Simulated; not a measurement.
# YF4: from a guess to a relaxed structure, part 3 of 4

Aim: relax a trial structure of YF4 and see where it ends.

DFT PBE, scalar-relativistic, plane waves, PAW. Earlier steps stand in the parts before.

### Step 5. Another rough relaxation

The end of the coarse run is made exact in the group found at a tolerance of 0.06 Å and reduced to its primitive cell.

File input.yaml:

```yaml
crystal:
  lattice:
    - [3.8310497587, 0.0, 0.0]
    - [-1.9155248793, 3.3177864142, 0.0]
    - [0.0, 0.0, 5.4958312196]
  atoms:
    - { symbol: "Y", position: [0.0, 0.0, 0.0] }
    - { symbol: F, position: [0.3333333333, 0.6666666667, 0.8923319217] }
    - { symbol: F, position: [0.6666666667, 0.3333333333, 0.1076680783] }
    - { symbol: F, position: [0.3333333333, 0.6666666667, 0.3206532964], spin: 0.45 }
    - { symbol: F, position: [0.6666666667, 0.3333333333, 0.6793467036], spin: 0.45 }
basis:
  ecutwfc: 420
kpoints:
  mp_grid: { grid: [6, 6, 4] }
hamiltonian:
  xc: pbe
scf:
  occupations: { method: gaussian, width: 0.1 }
  lower_state_search: "off"
output:
  forces: true
  stress: true
  eigenvalues: true
  populations: true
magnetization:
  spin_polarized: true
relax:
  adjacent_minimum: "off"
  f_tol: 0.04
  max_steps: 70
  cell: { stress_tol: 0.4 }
```

Started as:

```bash
$ dft run input.yaml --threads 1 --pin off --max-ram 2560MiB --backend cpu --events-out ev --progress --plain --runs-dir out
```

The program printed, cut to the lines that bear on the results:

```text
[...]
relax step   2: F+E_penalty+E_count = -7085.12673935 eV  Δ(F+E_penalty+E_count) = -2.175e-8 eV  max|allowed force component| = 1.148e-2 eV/Å  Δτ_max = 0.0000 Å  P = +0.256 GPa  Ω = 69.855 Å³  stress off target by 3.13e-1 GPa  SCF on the basis re-selected at this cell (its energy is not [...]
SCF converged after 4 iterations
Magnetization: 1.0000 μB (20.0000 up, 19.0000 down)
[...]
    - { symbol: F, position: [0.33333333333333326, 0.6666666666666666, 0.3206532964] }
    - { symbol: F, position: [0.6666666666666666, 0.3333333333333333, 0.6793467036] }
--- Löwdin populations: 5 sites ---
  site symbol       q [e]    m [muB]
     0      Y      9.4527    -0.0265
     1      F      7.3714     0.0932
     2      F      7.3714     0.0932
     3      F      7.3562     0.4237
     4      F      7.3562     0.4237
  spilling = 0.002362 (of n_electrons = 39.000000)
```

Wall time 3.3 s (1 thread of AMD EPYC 9R45 (Zen 5), shared host); peak memory 0.41 GiB.

Per atom:

```tsv
atom	moment in the atom's sphere (μB)	Löwdin electrons
Y1	-0.01	9.45
F2	0.09	7.37
F3	0.09	7.37
F4	0.41	7.36
F5	0.41	7.36
```

[end of part 3 of 4]
